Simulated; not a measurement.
# NaPt: a line through an energy map

One line of a two-coordinate grid on NaPt (P-6m2, No. 187; 2 atoms in the cell): lattice constant a (and b) is varied, at lattice constant c = 4.612 Å.

Program: an electronic-structure code. Level of theory: DFT LDA, scalar-relativistic, plane waves, PAW. These are calculated values, not measurements.

16 further runs of the same task are left out: 16 set aside as unsound or not needed.

### Step 1. The starting structure

The structure is hexagonal, space group P-6m2 (No. 187). Conventional cell: a = 2.756 Å, b = 2.756 Å, c = 4.804 Å, α = 90.00°, β = 90.00°, γ = 120.00°. Around Na (site symmetry -6m2) lie 6 Na at 2.76 Å and 6 Pt at 2.88 Å. Around Pt (site symmetry -6m2) lie 6 Pt at 2.76 Å and 6 Na at 2.88 Å.

As a file:

```
CELL_PARAMETERS angstrom
2.75615 0.00000 0.00000
-1.37808 2.38690 0.00000
0.00000 0.00000 4.80392
ATOMIC_POSITIONS crystal
Na 0.66667 0.33333 0.50000
Pt 0.33333 0.66667 0.00000
```

It goes back to an entry of the Materials Project, which need not be the stable form.

This cell was relaxed beforehand with the same method: volume 15.80 Å³/atom, gap on the mesh none (metal).

### Step 2. What is varied

The energy is mapped over the lattice constants a and c of the conventional cell.

The axes are (1) lattice constant a (and b): 7 values from 2.674 to 2.839 Å; (2) lattice constant c: 7 values from 4.228 to 5.380 Å.

Nothing else is relaxed (symmetry fixes all fractional coordinates). Energies count from the relaxed crystal. Points are written as (first, second).

### Step 3. Point (2.674 Å, 4.612 Å)

input.yaml

```yaml
crystal:
  lattice:
    - [2.6735, 0.0, 0.0]
    - [-1.33675, 2.315318917, 0.0]
    - [0.0, 0.0, 4.6118]
  atoms:
    - { symbol: Na, position: [0.6666666667, 0.3333333333, 0.5] }
    - { symbol: Pt, position: [0.3333333333, 0.6666666667, 0.0] }
basis:
  ecutwfc: 520.0
kpoints:
  mp_grid: { grid: [18, 18, 10] }
hamiltonian:
  xc: lda
  pseudopotentials: { kind: paw }
scf:
  occupations: { method: gaussian, width: 0.15 }
output:
  forces: true
  stress: true
  eigenvalues: true
```

Launch:

```sh
dft run input.yaml --threads 1 --pin off --max-ram 2048MiB --backend cpu --events-out ev --progress --plain --runs-dir out
```

Standard output (excerpt; [...] marks lines left out):

```text
Warning: RAYON_NUM_THREADS=1 ignored (pool sized by the plan → 1); use --threads N
[...]
Pseudopotentials: kind: paw
Pseudopotential: Na, paw, valence charge 9, recommended cutoff 420 eV (normal), Na.paw
Pseudopotential: Pt, paw, valence charge 18, recommended cutoff 420 eV (normal), Pt.paw
Functional definition: SPW92
[...]
Crystal: 2 atoms, lattice volume = 28.547 Å³
Basis set: ecut = 520 eV, 749 PW (Γ)
Bands: 18, of which v1, the nominal top of the filled ones, is band 14 counted from 1 (13 counted from 0)
Symmetry: 12 space group operations
Space group: P-6m2 (ITA 187), of the structure as read, at distance tolerance 3.1e-5 Å
k-points: 222 of 3240 (time reversal used)
[...]
SCF iter   1: F=—  HF=-13711.836892 eV  |F-HF|=—  |Δ(HF+E_count)|=         —  Δρ=1.06e-2  dr2=1.22e-2  ethr=1.77e-3  ⟨swp⟩=5.0  Hψ=17231  notcnv=0
[...]
SCF iter   6: F=-13711.830024 eV  HF=-13711.830024 eV  |F-HF|=1.77e-9  |Δ(HF+E_count)|=   3.63e-8  Δρ=5.86e-6  dr2=6.39e-9  ethr=3.70e-10  ⟨swp⟩=5.6  Hψ=16394  notcnv=0
[...]
SCF converged after 6 iterations
Free energy (F): -13711.830024 eV
[...]
E sigma→0 (E₀):  -13711.825364 eV
Entropy (-TS):   -0.009319 eV (-4.660 meV/atom)
Fermi energy:    16.080663 eV
[...]
--- Forces (eV/Å), atoms counted from 1 ---
  atom   1  Na     0.00000000    -0.00000000     0.00000000
  atom   2  Pt     0.00000000     0.00000000    -0.00000000
[...]
--- Stress (GPa, compression-positive) ---
       16.254954      -0.000000      -0.000000
        0.000000      16.254954      -0.000000
       -0.000000      -0.000000      13.415976
  P = ⅓ Tr σ = 15.3086 GPa (153.086 kbar)
--- Band table (eV; the first three rows and the last of 222) ---
  k-point 0: bands = ["-82.4729", "-36.4343", "-36.4343", "-36.4333", "-36.1251", "-8.5757", "-8.4046", "-8.4046", "7.1240", "10.7240", "12.4729", "12.4729", "15.1430", "15.1430", "16.2243", "20.3719", "31.7412", "34.1503"]
[...]
```

Wall time 19 s (1 thread of Arm Neoverse N1, shared host); peak memory 0.41 GiB.

That is 65 meV/atom from the zero.

### Step 4. Point (2.701 Å, 4.612 Å)

input.yaml: that of step 3 with these lines changed.

```diff
@@ -2,4 +2,4 @@
   lattice:
-    - [2.6735, 0.0, 0.0]
-    - [-1.33675, 2.315318917, 0.0]
+    - [2.701, 0.0, 0.0]
+    - [-1.3505, 2.3391346156, 0.0]
     - [0.0, 0.0, 4.6118]
@@ -21 +21,5 @@
   eigenvalues: true
+  write_density: true
+  write_potential: true
+  elf: true
+  volumetric_format: npy
```

Launch:

```sh
dft run input.yaml --threads 1 --pin off --max-ram 2048MiB --backend cpu --events-out ev --progress --plain --runs-dir out
```

Standard output (excerpt; [...] marks lines left out):

```text
Warning: RAYON_NUM_THREADS=1 ignored (pool sized by the plan → 1); use --threads N
[...]
[... 4 set-up lines as earlier in the session ...]
[...]
Crystal: 2 atoms, lattice volume = 29.137 Å³
Basis set: ecut = 520 eV, 749 PW (Γ)
Bands: 18, of which v1, the nominal top of the filled ones, is band 14 counted from 1 (13 counted from 0)
[... 2 set-up lines as earlier in the session ...]
k-points: 222 of 3240 (time reversal used)
[...]
SCF iter   1: F=—  HF=-13711.886514 eV  |F-HF|=—  |Δ(HF+E_count)|=         —  Δρ=1.06e-2  dr2=1.20e-2  ethr=1.77e-3  ⟨swp⟩=5.0  Hψ=17207  notcnv=0
[...]
SCF iter   6: F=-13711.879841 eV  HF=-13711.879841 eV  |F-HF|=2.18e-9  |Δ(HF+E_count)|=   2.58e-8  Δρ=5.66e-6  dr2=6.74e-9  ethr=3.70e-10  ⟨swp⟩=8.6  Hψ=23646  notcnv=0
[...]
SCF converged after 6 iterations
Free energy (F): -13711.879841 eV
[...]
E sigma→0 (E₀):  -13711.875019 eV
Entropy (-TS):   -0.009645 eV (-4.823 meV/atom)
Fermi energy:    15.598625 eV
[...]
--- Forces (eV/Å), atoms counted from 1 ---
  atom   1  Na     0.00000000     0.00000000     0.00000000
  atom   2  Pt    -0.00000000    -0.00000000    -0.00000000
[...]
--- Stress (GPa, compression-positive) ---
       10.919305       0.000000      -0.000000
       -0.000000      10.919305      -0.000000
       -0.000000      -0.000000      11.724718
  P = ⅓ Tr σ = 11.1878 GPa (111.878 kbar)
--- Band table (eV; the first three rows and the last of 222) ---
  k-point 0: bands = ["-82.8547", "-36.8342", "-36.8342", "-36.8173", "-36.4745", "-8.9281", "-8.7769", "-8.7769", "6.8782", "10.4337", "12.1383", "12.1383", "14.6711", "14.6711", "15.9041", "19.9854", "31.2362", "33.4268"]
[...]
```

Wall time 30 s (1 thread of Arm Neoverse N1, shared host); peak memory 0.41 GiB.

Density in a lattice plane of the grid's cell (edges 2.70 and 4.61 Å, at 0.333 of the third edge), which holds Na.

Ten even steps from ' ' (0.06 e/Å³) to '@' (19.55 e/Å³):
```
    ....                    
                            
                            
                            
                            
                            
                            
                ::--::..    
              ::++####==..  
              --##@@@@**::  
              ::++####==..  
                ::--::..    
                            
                            
                            
                            
                            
                            
    ....                    
    ....                    
```
Columns run along the first of these edges and rows up along the second, over one cell in 14 and 20 even steps from the bottom left corner. Atoms in the plane (fractional): Na at (0.67, 0.50).

ELF in the same plane.

Values, 12 rows by 8 columns:
```
0.33 0.40 0.39 0.32 0.28 0.31 0.30 0.28
0.32 0.34 0.33 0.31 0.28 0.27 0.27 0.29
0.30 0.35 0.34 0.26 0.14 0.09 0.10 0.17
0.08 0.23 0.19 0.05 0.08 0.24 0.20 0.05
0.05 0.06 0.05 0.16 0.60 0.55 0.58 0.47
0.14 0.03 0.04 0.32 0.59 0.24 0.35 0.58
0.05 0.06 0.05 0.16 0.60 0.55 0.58 0.47
0.08 0.23 0.19 0.05 0.08 0.24 0.20 0.05
0.30 0.35 0.34 0.26 0.14 0.09 0.10 0.17
0.32 0.34 0.33 0.31 0.28 0.27 0.27 0.29
0.33 0.40 0.39 0.32 0.28 0.31 0.30 0.28
0.35 0.44 0.42 0.33 0.28 0.32 0.31 0.28
```
Columns run along the first of these edges and rows up along the second, over one cell in 8 and 12 even steps from the bottom left corner. Atoms in the plane (fractional): Na at (0.67, 0.50).

Both are smooth fields of the valence electrons: close to the nuclei they are not physical.

Energy on the map's scale: 40 meV/atom.

### Step 5. A further run, with the input changed

input.yaml: that of step 4 with these lines changed.

```diff
@@ -9,3 +9,3 @@
 basis:
-  ecutwfc: 520.0
+  ecutwfc: "50 eV"
 kpoints:
@@ -17,9 +17,6 @@
   occupations: { method: gaussian, width: 0.15 }
+  max_iter: 50
 output:
   forces: true
+  eigenvalues: true
   stress: true
-  eigenvalues: true
-  write_density: true
-  write_potential: true
-  elf: true
-  volumetric_format: npy
```

Launch:

```sh
dft run input.yaml --threads 1 --pin off --max-ram 2048MiB --backend cpu --events-out ev --progress --plain --runs-dir out
```

Standard output:

```text
Warning: basis.ecutwfc = 50 eV is below the records' recommended 420 eV, and the density's cutoff is lower with it unless basis.ecutrho_ratio is high enough to keep the records' density cutoff: compare with a run at a higher cutoff
Warning: RAYON_NUM_THREADS=1 ignored (pool sized by the plan → 1); use --threads N
Engine: dft, aarch64-unknown-linux-gnu
[... 4 set-up lines as earlier in the session ...]
  exchange = slater_x
  correlation = pw_c
Crystal: 2 atoms, lattice volume = 29.137 Å³
Basis set: ecut = 50 eV, 23 PW (Γ)
Bands: 18, of which v1, the nominal top of the filled ones, is band 14 counted from 1 (13 counted from 0)
[... 2 set-up lines as earlier in the session ...]
k-points: 222 of 3240 (time reversal used)
Non-local potential: Na, projectors of the file, l = 0: 3, l = 1: 2, l = 2: 1
Non-local potential: Pt, projectors of the file, l = 0: 3, l = 1: 2, l = 2: 2, l = 3: 1
PAW form: soft (Blöchl's): semilocal exchange-correlation on the pseudo side does not see the compensation charge
PAW frozen core: Na, regenerated for the run's functional, and the local potential with it (the file was generated under x = pbe(κ = 0.804, μ = 0.2195149727645171), c = pbe(β = 0.06672455060314922))
PAW frozen core: Pt, regenerated for the run's functional, and the local potential with it (the file was generated under x = pbe(κ = 0.804, μ = 0.2195149727645171), c = pbe(β = 0.06672455060314922))
PAW one-centre angular grid: Na, 110 points (default); XC on 64 Gauss nodes
PAW one-centre angular grid: Pt, 590 points (default); XC on 64 Gauss nodes
Initial density: superposition of atomic densities (neutral atoms: chi_scale 0, normalization atom), corrected by the library's trained network
Initial wavefunctions: pseudopotential atomic-orbital guess
Functional: x = slater, c = lda
SCF iter   1: F=—  HF=-13160.736101 eV  |F-HF|=—  |Δ(HF+E_count)|=         —  Δρ=1.65e0  dr2=6.84e2  ethr=1.77e-3  ⟨swp⟩=1.0  Hψ=5232  notcnv=0
preconditioner: auto → LDOS  [metal: Δε(μ)=0.047 eV  Ē_g=13.741 eV  σ=0.150 eV  W_gap=0.18  n_scr=8 (ndim 8)  ℏωp=28.4 eV  f_vac=0.181  D(μ)=0.95/eV (n_scr^D=2)  β→1.0]
SCF iter   2: F=—  HF=-12566.444635 eV  |F-HF|=—  |Δ(HF+E_count)|=    5.94e2  Δρ=1.72e-1  dr2=1.51e1  ethr=1.77e-3  ⟨swp⟩=1.2  Hψ=5641  notcnv=0
preconditioner: auto → none  [metal: Δε(μ)=0.033 eV  Ē_g=18.670 eV  σ=0.150 eV  W_gap=0.12  n_scr=8 (ndim 8)  ℏωp=27.7 eV  f_vac=0.000  D(μ)=0.59/eV (n_scr^D=2)  β→0.5]
SCF iter   3: F=—  HF=-12558.454055 eV  |F-HF|=—  |Δ(HF+E_count)|=    7.99e0  Δρ=4.11e-2  dr2=1.09e0  ethr=1.77e-3  ⟨swp⟩=1.2  Hψ=5740  notcnv=0  defer=1
SCF iter   4: F=—  HF=-12557.869620 eV  |F-HF|=—  |Δ(HF+E_count)|=   5.84e-1  Δρ=8.63e-3  dr2=1.55e-2  ethr=1.77e-3  ⟨swp⟩=1.1  Hψ=5284  notcnv=0
SCF iter   5: F=—  HF=-12557.859340 eV  |F-HF|=—  |Δ(HF+E_count)|=   1.03e-2  Δρ=1.54e-3  dr2=5.14e-4  ethr=5.75e-5  ⟨swp⟩=1.0  Hψ=4771  notcnv=0
SCF iter   6: F=—  HF=-12557.859005 eV  |F-HF|=—  |Δ(HF+E_count)|=   3.36e-4  Δρ=9.39e-5  dr2=2.07e-6  ethr=1.90e-6  ⟨swp⟩=1.2  Hψ=3933  notcnv=0
SCF iter   7: F=—  HF=-12557.859009 eV  |F-HF|=—  |Δ(HF+E_count)|=   4.38e-6  Δρ=5.47e-6  dr2=9.80e-9  ethr=3.70e-10  ⟨swp⟩=3.9  Hψ=12653  notcnv=0
SCF iter   8: F=-12557.859009 eV  HF=-12557.859009 eV  |F-HF|=1.82e-11  |Δ(HF+E_count)|=   4.49e-9  Δρ=2.14e-7  dr2=9.11e-12  ethr=3.63e-11  ⟨swp⟩=1.6  Hψ=9861  notcnv=0
Error: refused after 8 iterations: one_centre_occupation = 3.81e0 (threshold 2.00e0); read on the Na atom at site 0 (counted from 0), in its partial waves of l = 1. The loop had accepted its state. The figure is how many electrons the atom's PAW partial-wave expansion lays in one spin orbital inside its sphere. Of a state that the partial waves describe, at an atom whose sphere does not reach far into another's, it is at most what a level can hold: about one, and more with the corrected tetrahedra; the threshold leaves room over one. Most likely the run has filled a ghost state, a level that the dataset's projectors bind and the atom lacks (a dataset that is sound under one functional can have one under another), or spheres, of atoms or of an atom and its images, overlap so deeply that the expansion counts electrons twice. The SCF's residuals do not see that, and the energy, the forces and the levels can be wrong by many eV: no result is given. To try: another dataset for the element (`hamiltonian.pseudopotentials`: `source: dft` if the run read another table, another `kind`, or another file under `paw`); where atoms stand so close that spheres overlap deeply, one of a smaller sphere or a norm-conserving one, and a check of the cell and the positions; where they do not, in a run that starts from atoms and not from what this one saved, a damped mixing, which may end on a state that leaves the ghost empty: `scf.mixing.preconditioner: none` with `scf.mixing.beta` at its default or smaller; at another step of the mixing, smaller or larger, or under a restart policy an SCF can converge to a state of higher free energy: the input reference at `scf.mixing.restart` says how to compare two converged runs, both of this deck on this dataset (the refused run is not one); this check reads filled levels alone, so hold a damped run's empty levels and gap against another dataset's. If no spheres overlap deeply and the dataset is of this program's library, report it, with the deck
```

Wall time 2.5 s (1 thread of Arm Neoverse N1, shared host); peak memory 0.24 GiB.

### Step 6. Why it ended so

The SCF settled after 8 cycles, but the program rejected the state: the PAW expansion on Na puts 3.81 electrons into one spin orbital, where Pauli's rule allows one and the program refuses over 2. Such a state lies outside what the potentials can describe, so there is no result.

In the input, basis.ecutwfc is 50 eV. The basis cutoff is far too low: the plane waves can't represent the orbitals near the cores. The potentials' recommended cutoff is 420 eV.

Remedy: set basis.ecutwfc to 520.0.

### Step 7. Point (2.729 Å, 4.612 Å)

input.yaml: that of step 4 with these lines changed.

```diff
@@ -2,4 +2,4 @@
   lattice:
-    - [2.701, 0.0, 0.0]
-    - [-1.3505, 2.3391346156, 0.0]
+    - [2.7286, 0.0, 0.0]
+    - [-1.3643, 2.3630369168, 0.0]
     - [0.0, 0.0, 4.6118]
@@ -21,5 +21 @@
   eigenvalues: true
-  write_density: true
-  write_potential: true
-  elf: true
-  volumetric_format: npy
```

Launch:

```sh
dft run input.yaml --threads 1 --pin off --max-ram 2048MiB --backend cpu --events-out ev --progress --plain --runs-dir out
```

Standard output (excerpt; [...] marks lines left out):

```text
Warning: RAYON_NUM_THREADS=1 ignored (pool sized by the plan → 1); use --threads N
[...]
[... 4 set-up lines as earlier in the session ...]
[...]
Crystal: 2 atoms, lattice volume = 29.736 Å³
Basis set: ecut = 520 eV, 785 PW (Γ)
Bands: 18, of which v1, the nominal top of the filled ones, is band 14 counted from 1 (13 counted from 0)
[... 2 set-up lines as earlier in the session ...]
k-points: 222 of 3240 (time reversal used)
[...]
SCF iter   1: F=—  HF=-13711.918200 eV  |F-HF|=—  |Δ(HF+E_count)|=         —  Δρ=1.06e-2  dr2=1.18e-2  ethr=1.77e-3  ⟨swp⟩=5.0  Hψ=17169  notcnv=0
[...]
SCF iter   6: F=-13711.911720 eV  HF=-13711.911720 eV  |F-HF|=2.34e-9  |Δ(HF+E_count)|=   1.76e-8  Δρ=5.40e-6  dr2=6.60e-9  ethr=3.70e-10  ⟨swp⟩=5.5  Hψ=14564  notcnv=0
[...]
SCF converged after 6 iterations
Free energy (F): -13711.911720 eV
[...]
E sigma→0 (E₀):  -13711.906765 eV
Entropy (-TS):   -0.009911 eV (-4.956 meV/atom)
Fermi energy:    15.131528 eV
[...]
--- Forces (eV/Å), atoms counted from 1 ---
  atom   1  Na     0.00000000     0.00000000     0.00000000
  atom   2  Pt    -0.00000000    -0.00000000     0.00000000
[...]
--- Stress (GPa, compression-positive) ---
        6.265543       0.000000      -0.000000
        0.000000       6.265543      -0.000000
       -0.000000      -0.000000      10.138875
  P = ⅓ Tr σ = 7.5567 GPa (75.567 kbar)
--- Band table (eV; the first three rows and the last of 222) ---
  k-point 0: bands = ["-83.2254", "-37.2212", "-37.2212", "-37.1905", "-36.8174", "-9.2737", "-9.1407", "-9.1407", "6.6392", "10.1510", "11.8115", "11.8115", "14.2145", "14.2145", "15.5938", "19.6094", "30.7382", "32.7195"]
[...]
```

It took 20 s on 1 thread of Arm Neoverse N1, shared host; peak memory 0.42 GiB.

On the map this point reads 24 meV/atom.

### Step 8. The run at (2.756 Å, 4.612 Å)

input.yaml: that of step 7 with these lines changed.

```diff
@@ -2,4 +2,4 @@
   lattice:
-    - [2.7286, 0.0, 0.0]
-    - [-1.3643, 2.3630369168, 0.0]
+    - [2.7561515952, 0.0, 0.0]
+    - [-1.3780757976, 2.3868972981, 0.0]
     - [0.0, 0.0, 4.6118]
```

Launch:

```sh
dft run input.yaml --threads 1 --pin off --max-ram 2048MiB --backend cpu --events-out ev --progress --plain --runs-dir out
```

Standard output (excerpt; [...] marks lines left out):

```text
Warning: RAYON_NUM_THREADS=1 ignored (pool sized by the plan → 1); use --threads N
[...]
[... 4 set-up lines as earlier in the session ...]
[...]
Crystal: 2 atoms, lattice volume = 30.339 Å³
Basis set: ecut = 520 eV, 785 PW (Γ)
Bands: 18, of which v1, the nominal top of the filled ones, is band 14 counted from 1 (13 counted from 0)
[... 2 set-up lines as earlier in the session ...]
k-points: 222 of 3240 (time reversal used)
[...]
SCF iter   1: F=—  HF=-13711.933808 eV  |F-HF|=—  |Δ(HF+E_count)|=         —  Δρ=1.06e-2  dr2=1.16e-2  ethr=1.77e-3  ⟨swp⟩=5.0  Hψ=17110  notcnv=0
[...]
SCF iter   6: F=-13711.927517 eV  HF=-13711.927517 eV  |F-HF|=1.68e-9  |Δ(HF+E_count)|=   1.25e-8  Δρ=4.80e-6  dr2=5.11e-9  ethr=3.70e-10  ⟨swp⟩=5.5  Hψ=14201  notcnv=0
[...]
SCF converged after 6 iterations
Free energy (F): -13711.927517 eV
[...]
E sigma→0 (E₀):  -13711.922471 eV
Entropy (-TS):   -0.010093 eV (-5.047 meV/atom)
Fermi energy:    14.680154 eV
[...]
--- Forces (eV/Å), atoms counted from 1 ---
  atom   1  Na     0.00000000     0.00000000     0.00000000
  atom   2  Pt     0.00000000    -0.00000000     0.00000000
[...]
--- Stress (GPa, compression-positive) ---
        2.221487      -0.000000       0.000000
       -0.000000       2.221487       0.000000
        0.000000       0.000000       8.687744
  P = ⅓ Tr σ = 4.3769 GPa (43.769 kbar)
--- Band table (eV; the first three rows and the last of 222) ---
  k-point 0: bands = ["-83.5842", "-37.5946", "-37.5946", "-37.5518", "-37.1515", "-9.6103", "-9.4938", "-9.4938", "6.4074", "9.8769", "11.4934", "11.4934", "13.7743", "13.7743", "15.2947", "19.2458", "30.2492", "32.0320"]
[...]
```

Run time: 20 s. Hardware: 1 thread of Arm Neoverse N1, shared host; peak memory 0.42 GiB.

On the map this point reads 16 meV/atom.

### Step 9. Grid point (2.811 Å, 4.612 Å)

input.yaml: that of step 8 with these lines changed.

```diff
@@ -2,4 +2,4 @@
   lattice:
-    - [2.7561515952, 0.0, 0.0]
-    - [-1.3780757976, 2.3868972981, 0.0]
+    - [2.8113, 0.0, 0.0]
+    - [-1.40565, 2.4346572177, 0.0]
     - [0.0, 0.0, 4.6118]
```

Launch:

```sh
dft run input.yaml --threads 1 --pin off --max-ram 2048MiB --backend cpu --events-out ev --progress --plain --runs-dir out
```

Standard output (excerpt; [...] marks lines left out):

```text
Warning: RAYON_NUM_THREADS=1 ignored (pool sized by the plan → 1); use --threads N
[...]
[... 4 set-up lines as earlier in the session ...]
[...]
Crystal: 2 atoms, lattice volume = 31.566 Å³
Basis set: ecut = 520 eV, 845 PW (Γ)
Bands: 18, of which v1, the nominal top of the filled ones, is band 14 counted from 1 (13 counted from 0)
[... 1 set-up line as earlier in the session ...]
Space group: P-6m2 (ITA 187), of the structure as read, at distance tolerance 3.2e-5 Å
k-points: 222 of 3240 (time reversal used)
[...]
SCF iter   1: F=—  HF=-13711.924228 eV  |F-HF|=—  |Δ(HF+E_count)|=         —  Δρ=1.06e-2  dr2=1.12e-2  ethr=1.77e-3  ⟨swp⟩=5.0  Hψ=17010  notcnv=0
[...]
SCF iter   6: F=-13711.918221 eV  HF=-13711.918221 eV  |F-HF|=5.97e-10  |Δ(HF+E_count)|=   8.43e-9  Δρ=3.36e-6  dr2=2.59e-9  ethr=3.70e-10  ⟨swp⟩=5.2  Hψ=12985  notcnv=0
[...]
SCF converged after 6 iterations
Free energy (F): -13711.918221 eV
[...]
E sigma→0 (E₀):  -13711.912970 eV
Entropy (-TS):   -0.010503 eV (-5.251 meV/atom)
Fermi energy:    13.821991 eV
[...]
--- Forces (eV/Å), atoms counted from 1 ---
  atom   1  Na     0.00000000    -0.00000000     0.00000000
  atom   2  Pt     0.00000000     0.00000000     0.00000000
[...]
--- Stress (GPa, compression-positive) ---
       -4.296363      -0.000000       0.000000
       -0.000000      -4.296363       0.000000
        0.000000       0.000000       6.096711
  P = ⅓ Tr σ = -0.8320 GPa (-8.320 kbar)
--- Band table (eV; the first three rows and the last of 222) ---
  k-point 0: bands = ["-84.2686", "-38.3037", "-38.3037", "-38.2416", "-37.7978", "-10.2606", "-10.1731", "-10.1731", "5.9637", "9.3519", "10.8814", "10.8814", "12.9386", "12.9386", "14.7259", "18.5509", "29.2958", "30.7080"]
[...]
```

Run time: 20 s. Hardware: 1 thread of Arm Neoverse N1, shared host; peak memory 0.43 GiB.

On the map this point reads 21 meV/atom.

### Step 10. What came out

| lattice constant a (and b) (Å) | step | energy (meV/atom) | slope (meV/atom per Å) | pressure (GPa) |
| --- | --- | --- | --- | --- |
| 2.674 | 3 | 65 | −1083 | 15.3 |
| 2.701 | 4 | 40 | −735 | 11.2 |
| 2.729 | 7 | 24 | −426 | 7.6 |
| 2.756 | 8 | 16 | −153 | 4.4 |
| 2.784 | – | 16 | 89 | 1.6 |
| 2.811 | 9 | 21 | 301 | −0.8 |
| 2.839 | – | 32 | 485 | −2.9 |

Energies count from the relaxed crystal. Rows without a step come from runs not printed here or follow by symmetry. Slopes come from the forces (and the stress, where the cell changes), not from differences of energies.

| run | outcome |
| --- | --- |
| step 5, run with ecutwfc 50 eV (against step 4) | result refused, 8 SCF cycles |

What this shows: The lowest point of the line is at 2.784 Å, 16 meV/atom from the zero. Energies and slopes round the minimum, fitted together, put the minimum at 2.7731 Å, with a curvature of about 8600 meV/atom per Å². The highest point computed, at 2.674 Å, lies 50 meV/atom above the lowest. This is one cut through a surface in two coordinates; the map's lowest point lies off it. The runs treat Pt without spin-orbit coupling.
